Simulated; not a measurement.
# TlNiF3: a scan of the volume, part 2 of 4

This session on TlNiF3 sets out to follow energy and moments against volume.

DFT PBE+U, scalar-relativistic, plane waves, PAW.

### 4 V/V0 = 0.86, start: ferromagnetic

Input file input.yaml:

```yaml
crystal:
  lattice:
    - [3.8869484217, 0.0, 0.0]
    - [0.0, 3.8869484217, 0.0]
    - [0.0, 0.0, 3.8869484217]
  atoms:
    - { symbol: Tl, position: [0.5, 0.5, 0.5] }
    - { symbol: Ni, position: [0.0, 0.0, 0.0], spin: 2.0 }
    - { symbol: F, position: [0.5, 0.0, 0.0] }
    - { symbol: F, position: [0.0, 0.5, 0.0] }
    - { symbol: F, position: [0.0, 0.0, 0.5] }
basis:
  ecutwfc: 420
kpoints:
  mp_grid: { grid: [6, 6, 6] }
hamiltonian:
  xc: pbe
  hubbard: { sites: [{ species: Ni, l: d, u_eff: 6.2 }] }
scf:
  occupations: { method: gaussian, width: 0.02 }
output:
  forces: true
  stress: true
  eigenvalues: true
  populations: true
magnetization:
  spin_polarized: true
```

Launch:

```console
> dft run input.yaml --threads 1 --pin off --max-ram 2560MiB --backend cpu --events-out ev --progress --plain --runs-dir out
```

Standard output:

```text
Warning: RAYON_NUM_THREADS=1 ignored (pool sized by the plan → 1); use --threads N
Tl: projections on atomic orbitals take those of the free atom [Xe 4f14] 5d10 6s2 6p1, of charge +0.00 (hamiltonian.pseudopotentials.projection_atoms); the dataset's partial waves leave at most 3.0e-5 of an orbital's norm unspanned inside its sphere
Ni: projections on atomic orbitals take those of the free atom [Ne] 3s2 3p6 3d8 4s2, of charge +0.00 (hamiltonian.pseudopotentials.projection_atoms); the dataset's partial waves leave at most 1.6e-6 of an orbital's norm unspanned inside its sphere
F: projections on atomic orbitals take those of the free atom [He] 2s2 2p5, of charge +0.00 (hamiltonian.pseudopotentials.projection_atoms); the dataset's partial waves leave at most 1.6e-8 of an orbital's norm unspanned inside its sphere
Engine: dft, aarch64-unknown-linux-gnu
Pseudopotentials: kind: paw
Pseudopotential: Tl, paw, valence charge 13, recommended cutoff 420 eV (normal), Tl.paw
Pseudopotential: Ni, paw, valence charge 18, recommended cutoff 420 eV (normal), Ni.paw
Pseudopotential: F, paw, valence charge 7, recommended cutoff 420 eV (normal), F.paw
Functional definition: PBE
  parameter kappa = 0.804
  parameter beta = 0.06672455060314922
  exchange = pbe_x(kappa = kappa, mu = beta*pi^2/3)
  correlation = pbe_c(beta = beta)
Crystal: 5 atoms, lattice volume = 58.725 Å³
Basis set: ecut = 420 eV, 1189 PW (Γ), exchange–correlation on 54×54×54 points (8 copies of the dense FFT grid, shifted against one another)
Bands: 33, of which v1, the nominal top of the filled ones, is band 26 counted from 1 (25 counted from 0)
Symmetry: 48 space group operations
Space group: Pm-3m (ITA 221), of the structure as read, at distance tolerance 3.9e-5 Å
Magnetic group: BNS 221.92 (UNI 1594), of the structure as read, at distance tolerance 3.9e-5 Å
k-points: 20 of 216
Non-local potential: Tl, projectors of the file, l = 0: 2, l = 1: 2, l = 2: 2, l = 3: 1
Non-local potential: Ni, projectors of the file, l = 0: 3, l = 1: 2, l = 2: 3, l = 3: 1
Non-local potential: F, projectors of the file, l = 0: 2, l = 1: 2, l = 2: 1
PAW form: soft (Blöchl's): semilocal exchange-correlation on the pseudo side does not see the compensation charge
PAW one-centre angular grid: Tl, 590 points (default); XC on 64 Gauss nodes
PAW one-centre angular grid: Ni, 590 points (default); XC on 64 Gauss nodes
PAW one-centre angular grid: F, 110 points (default); XC on 64 Gauss nodes
Initial density: superposition of atomic densities (chi_scale 0.1, normalization cell, long waves kept (reshape's long-wave potential 0.04 eV rms))
Starting moments: Σ|m| = 2 μB on 1 of 5 sites
Initial wavefunctions: pseudopotential atomic-orbital guess
Functional: x = pbe(κ = 0.804, μ = 0.2195149727645171), c = pbe(β = 0.06672455060314922)
SCF iter   1: F=—  HF=-19721.156943 eV  |F-HF|=—  |Δ(HF+E_count)|=         —  Δρ=3.19e-1 (↑1.28e-1 ↓3.19e-1)  dr2=8.51e1  dr2_m=6.72e0  M=0.625 μB ∫|m|=0.636 μB  β_m=0.30  ethr=3.10e-3  ⟨swp⟩=6.6  Hψ=5443  notcnv=0
preconditioner: auto → Resta (q_TF=auto, 2.674 Å⁻¹)  ε∞=4.7  [insulator: Δε(μ)=0.054 eV  Ē_g=16.751 eV  σ=0.020 eV  W_gap=0.51  n_scr=18 (ndim 8)  ℏωp=32.1 eV  f_vac=0.000  D(μ)=2.97/eV (n_scr^D=26)  ε∞_Penn≈4.7]
spin=Collinear: Resta preconditioning applied to the charge; magnetization (m = ρ↑ − ρ↓) channel mixes plain (no charge-response kernel on spin).
SCF iter   2: F=—  HF=-19705.920947 eV  |F-HF|=—  |Δ(HF+E_count)|=    1.52e1  Δρ=7.63e-2 (↑3.52e-2 ↓7.63e-2)  dr2=3.14e0  dr2_m=5.23e-1  M=1.843 μB ∫|m|=1.853 μB  β_m=1.00  ethr=3.10e-3  ⟨swp⟩=3.9  Hψ=3388  notcnv=0  defer=97
preconditioner: auto → Kerker (q_TF=auto, 2.674 Å⁻¹)  [metal: Δε(μ)=0.014 eV  Ē_g=16.181 eV  σ=0.020 eV  W_gap=0.37  n_scr=18 (ndim 8)  ℏωp=32.1 eV  f_vac=0.000  D(μ)=2.20/eV (n_scr^D=18)]
spin=Collinear: Kerker preconditioning applied to the charge; magnetization (m = ρ↑ − ρ↓) channel mixes plain (no charge-response kernel on spin).
SCF iter   3: F=—  HF=-19705.970667 eV  |F-HF|=—  |Δ(HF+E_count)|=   4.97e-2  Δρ=3.88e-2 (↑2.72e-2 ↓3.88e-2)  dr2=1.60e0  dr2_m=7.95e-2  M=2.000 μB ∫|m|=2.027 μB  β_m=1.00  ethr=3.10e-3  ⟨swp⟩=2.7  Hψ=2919  notcnv=0  defer=95
SCF iter   4: F=—  HF=-19706.548938 eV  |F-HF|=—  |Δ(HF+E_count)|=   5.78e-1  Δρ=1.60e-2 (↑1.60e-2 ↓1.15e-2)  dr2=4.36e-1  dr2_m=5.50e-3  M=2.000 μB ∫|m|=2.029 μB  β_m=1.00  ethr=3.08e-3  ⟨swp⟩=2.7  Hψ=2836  notcnv=0  defer=88
SCF iter   5: F=—  HF=-19707.004293 eV  |F-HF|=—  |Δ(HF+E_count)|=   4.55e-1  Δρ=1.47e-2 (↑7.15e-3 ↓1.47e-2)  dr2=2.28e-1  dr2_m=1.75e-2  M=2.000 μB ∫|m|=2.034 μB  β_m=1.00  ethr=8.39e-4  ⟨swp⟩=2.8  Hψ=2862  notcnv=0  defer=87
SCF iter   6: F=—  HF=-19707.247251 eV  |F-HF|=—  |Δ(HF+E_count)|=   2.43e-1  Δρ=6.38e-3 (↑5.92e-3 ↓6.38e-3)  dr2=1.01e-1  dr2_m=3.65e-4  M=2.000 μB ∫|m|=2.030 μB  β_m=1.00  ethr=4.39e-4  ⟨swp⟩=2.5  Hψ=2191  notcnv=0  defer=87
SCF iter   7: F=—  HF=-19707.391976 eV  |F-HF|=—  |Δ(HF+E_count)|=   1.45e-1  Δρ=6.05e-3 (↑6.05e-3 ↓5.86e-3)  dr2=3.97e-2  dr2_m=4.81e-5  M=2.000 μB ∫|m|=2.027 μB  β_m=0.30  ethr=1.94e-4  ⟨swp⟩=3.0  Hψ=2785  notcnv=0  defer=86
Mixer restart at iter 7: flushing history
spin-set hold released at iteration 7 (site moments contracting): the magnetisation degrees of freedom join the quasi-Newton model from the next iteration; the mixer history was flushed
SCF iter   8: F=—  HF=-19707.481224 eV  |F-HF|=—  |Δ(HF+E_count)|=   8.92e-2  Δρ=3.26e-3 (↑3.26e-3 ↓2.16e-3)  dr2=1.16e-2  dr2_m=4.44e-4  M=2.000 μB ∫|m|=2.028 μB  β_m=0.63  ethr=7.64e-5  ⟨swp⟩=3.3  Hψ=2529  notcnv=0  defer=86
SCF iter   9: F=—  HF=-19707.586959 eV  |F-HF|=—  |Δ(HF+E_count)|=   1.06e-1  Δρ=3.11e-3 (↑3.11e-3 ↓1.85e-3)  dr2=7.25e-3  dr2_m=3.50e-4  M=2.000 μB ∫|m|=2.026 μB  β_m=0.61  ethr=2.24e-5  ⟨swp⟩=2.5  Hψ=2510  notcnv=0  defer=86
SCF iter  10: F=—  HF=-19707.586045 eV  |F-HF|=—  |Δ(HF+E_count)|=   9.15e-4  Δρ=8.98e-4 (↑6.25e-4 ↓8.98e-4)  dr2=2.36e-3  dr2_m=1.07e-4  M=2.000 μB ∫|m|=2.025 μB  β_m=0.72  ethr=1.39e-5  ⟨swp⟩=2.5  Hψ=2888  notcnv=0  defer=86
SCF iter  11: F=—  HF=-19707.585491 eV  |F-HF|=—  |Δ(HF+E_count)|=   5.54e-4  Δρ=4.62e-4 (↑4.44e-4 ↓4.62e-4)  dr2=8.25e-4  dr2_m=3.09e-6  M=2.000 μB ∫|m|=2.024 μB  β_m=0.86  ethr=4.53e-6  ⟨swp⟩=2.1  Hψ=1717  notcnv=0  defer=86
SCF iter  12: F=—  HF=-19707.585199 eV  |F-HF|=—  |Δ(HF+E_count)|=   2.92e-4  Δρ=2.04e-4 (↑1.40e-4 ↓2.04e-4)  dr2=1.18e-4  dr2_m=3.46e-6  M=2.000 μB ∫|m|=2.024 μB  β_m=0.93  ethr=1.59e-6  ⟨swp⟩=2.1  Hψ=1859  notcnv=0  defer=86
SCF iter  13: F=—  HF=-19707.585161 eV  |F-HF|=—  |Δ(HF+E_count)|=   3.75e-5  Δρ=5.19e-5 (↑3.68e-5 ↓5.19e-5)  dr2=4.78e-6  dr2_m=3.06e-7  M=2.000 μB ∫|m|=2.024 μB  β_m=0.96  ethr=2.26e-7  ⟨swp⟩=2.0  Hψ=1925  notcnv=0  defer=86
SCF iter  14: F=—  HF=-19707.585161 eV  |F-HF|=—  |Δ(HF+E_count)|=   4.58e-7  Δρ=1.89e-5 (↑1.19e-5 ↓1.89e-5)  dr2=3.22e-7  dr2_m=1.66e-8  M=2.000 μB ∫|m|=2.024 μB  β_m=0.98  ethr=9.19e-9  ⟨swp⟩=2.0  Hψ=1967  notcnv=0  defer=86
SCF iter  15: F=-19707.585161 eV  HF=-19707.585161 eV  |F-HF|=7.53e-9  |Δ(HF+E_count)|=   3.86e-8  Δρ=3.59e-6 (↑2.47e-6 ↓3.59e-6)  dr2=1.77e-8  dr2_m=4.50e-10  M=2.000 μB ∫|m|=2.024 μB  ethr=1.92e-10  ⟨swp⟩=9.9  Hψ=5767  notcnv=0
SCF 1 converged in 15 iterations: F = -19707.585161 eV  dr2 = 1.77e-8
Symmetry: 8 space group operations
k-points: 44 of 216
Initial density: read from a saved state, or passed on in memory by an earlier SCF of this step, an earlier step, the calling program or the single point that the run made first
Starting moments: Σ|m| = 2 μB on 1 of 5 sites; this step starts from the density that it was given
Initial wavefunctions: those read from a saved state, or passed on in memory by an earlier step or the calling program
iter 1 solved again at ethr=3.41e-11 eV; its pass at ethr=1.92e-6 eV (dr2=1.77e-8 eV) is discarded
SCF iter   1: F=—  HF=-19707.585161 eV  |F-HF|=—  |Δ(HF+E_count)|=         —  Δρ=3.59e-6 (↑2.47e-6 ↓3.59e-6)  dr2=1.77e-8  dr2_m=4.50e-10  M=2.000 μB ∫|m|=2.024 μB  ethr=3.41e-11  ⟨swp⟩=1.0  Hψ=13883  notcnv=0
preconditioner: auto → Resta (q_TF=auto, 2.674 Å⁻¹)  ε∞=4.7  [insulator: Δε(μ)=3.166 eV  Ē_g=16.635 eV  σ=0.020 eV  W_gap=1.00  n_scr=18 (ndim 8)  ℏωp=32.1 eV  f_vac=0.002  D(μ)=0.00/eV (n_scr^D=0)  ε∞_Penn≈4.7]
spin=Collinear: Resta preconditioning applied to the charge; magnetization (m = ρ↑ − ρ↓) channel mixes plain (no charge-response kernel on spin).
an SCF along what the orbitals of the run's state read of its open shells (or to have them read: on a GPU, or by another smearing), with 40 of the crystal's symmetry operations given up (44 k-points in place of 20), reached no lower state that the run goes on to. This is no proof of a minimum
SCF converged after 15 iterations
Magnetization: 2.0000 μB (27.0000 up, 25.0000 down)
Absolute magnetization: 2.0228 μB (∫|ρ↑−ρ↓|, with the PAW one-centre terms)
Spin contamination: 0.0013 ħ² per cell (⟨S²⟩ above its minimum at these occupations)
Per-site moments (μB) at R_I (Å): [(-0.0007564445671706462, 1.1337511296813974), (1.746478376623167, 0.801683111975625), (0.053600658486997126, 0.801683111975625), (0.05360065848699655, 0.801683111975625), (0.05360065848699662, 0.801683111975625)]
Free energy (F): -19707.585161 eV
Harris-Foulkes:  -19707.585161 eV  (|F-HF|=7.53e-9)
Internal energy: -19707.585161 eV  (E = F + TS)
E sigma→0 (E₀):  -19707.585161 eV
Fermi energy:    11.363798 eV
--- Per-component energies (eV) ---
  E_band       = -431.561901
  E_kinetic    = 1233.272584
  E_local      = -6877.685553  (includes V_loc(G=0)·N_el)
  E_nonlocal   = 1183.975843
  E_hartree    = 2802.762074
  E_xc         = -555.927426
  E_vxc        = -559.231570  (∫ρ·V_xc dr)
  E_hubbard    = 0.601784  (on-site DFT+U / exact-exchange correction)
  E_vhub       = -24.161968  (the Hubbard potential's part of the band-sum identity)
  E_paw        = -12395.153472  (= ΣΔE_a)
  E_vpaw       = -993.264761  (= ΣTr[D̂ρ^β])
  E_aug_tail   = 0.006668  (compensation charges beyond the density's cutoff)
  E_ewald      = -5099.437662
  E_smearing   = -0.000000  (= −TS)
  E_closure    = -0.000000  (closes the sum)
  Σ components = -19707.585161   (vs F -19707.585161, Δ=0.00e0)
--- Forces (eV/Å), atoms counted from 1 ---
  atom   1  Tl     0.00000000    -0.00000000    -0.00000000
  atom   2  Ni    -0.00000000     0.00000000     0.00000000
  atom   3  F     -0.00000000    -0.00000000     0.00000000
  atom   4  F      0.00000000     0.00000000    -0.00000000
  atom   5  F      0.00000000    -0.00000000    -0.00000000
  max |Σ_I F_I| component: 9.32e-29 eV/Å
--- Stress (GPa, compression-positive) ---
       26.465224       0.000000       0.000000
        0.000000      26.465224       0.000000
        0.000000       0.000000      26.465224
  P = ⅓ Tr σ = 26.4652 GPa (264.652 kbar)
--- Band table (eV; the first three rows and the last of 40) ---
  k-point 0 ↑: bands = ["-94.7546", "-55.1360", "-55.1360", "-55.1360", "-13.7842", "-13.0234", "-13.0234", "0.7274", "0.7274", "0.8558", "0.8558", "0.8558", "3.6487", "3.6487", "3.6487", "4.0905", "4.0905", "4.5032", "4.5032", "4.5032", "6.0883", "6.0883", "6.0883", "6.1758", "6.1758", "6.1758", "6.2306", "16.7432", "18.9072", "18.9072", "18.9072", "21.5760", "21.5760"]
  k-point 1 ↑: bands = ["-94.7546", "-55.1362", "-55.1360", "-55.1360", "-13.7230", "-13.0319", "-13.0189", "0.6833", "0.7701", "0.7891", "0.7891", "0.8611", "2.6705", "3.6814", "3.6814", "4.0904", "4.3769", "4.4057", "4.4057", "4.4981", "5.8006", "6.1186", "6.1946", "6.1946", "6.2956", "6.2956", "7.4957", "16.3830", "18.1494", "18.7638", "18.7638", "21.8720", "23.0142"]
  k-point 2 ↑: bands = ["-94.7546", "-55.1365", "-55.1360", "-55.1360", "-13.5853", "-13.0616", "-13.0101", "0.5970", "0.6663", "0.6663", "0.8558", "0.8719", "1.7486", "3.6799", "3.6799", "3.8140", "4.0902", "4.3172", "4.3172", "4.4880", "6.1750", "6.3283", "6.3283", "6.5202", "6.5668", "6.5668", "8.8159", "14.6448", "18.4701", "18.4701", "18.8114", "22.5819", "24.2317"]
  k-point 19 ↓: bands = ["-92.4197", "-52.8589", "-52.8589", "-52.8589", "-12.9462", "-12.9462", "-12.9462", "0.8588", "0.8588", "0.8588", "0.9750", "0.9750", "2.1148", "3.0169", "3.0169", "3.0169", "4.7344", "4.7344", "6.8698", "6.8698", "6.8698", "7.1328", "7.1328", "7.1328", "7.7885", "14.6939", "14.6939", "17.0451", "17.0451", "17.0451", "20.2125", "20.2125", "20.2125"]
Occupation matrices written to <dir>
--- Löwdin populations: 5 sites ---
  site symbol       q [e]    m [muB]
     0     Tl     12.6376    -0.0021
     1     Ni     16.5760     1.7849
     2      F      7.5538     0.0706
     3      F      7.5538     0.0706
     4      F      7.5538     0.0706
  spilling = 0.002401 (of n_electrons = 52.000000)
```

Run time: 17 s. Hardware: 1 thread of Arm Neoverse V1, shared host; peak memory 0.59 GiB.

This run gives -3941.5170 eV/atom at zero smearing, pressure 26.47 GPa and a gap of 3.17 eV on the mesh. Site moments in spheres: Ni +1.75, F +0.05 (×3) μB; cell moment 2.00 μB.

[end of part 2 of 4]
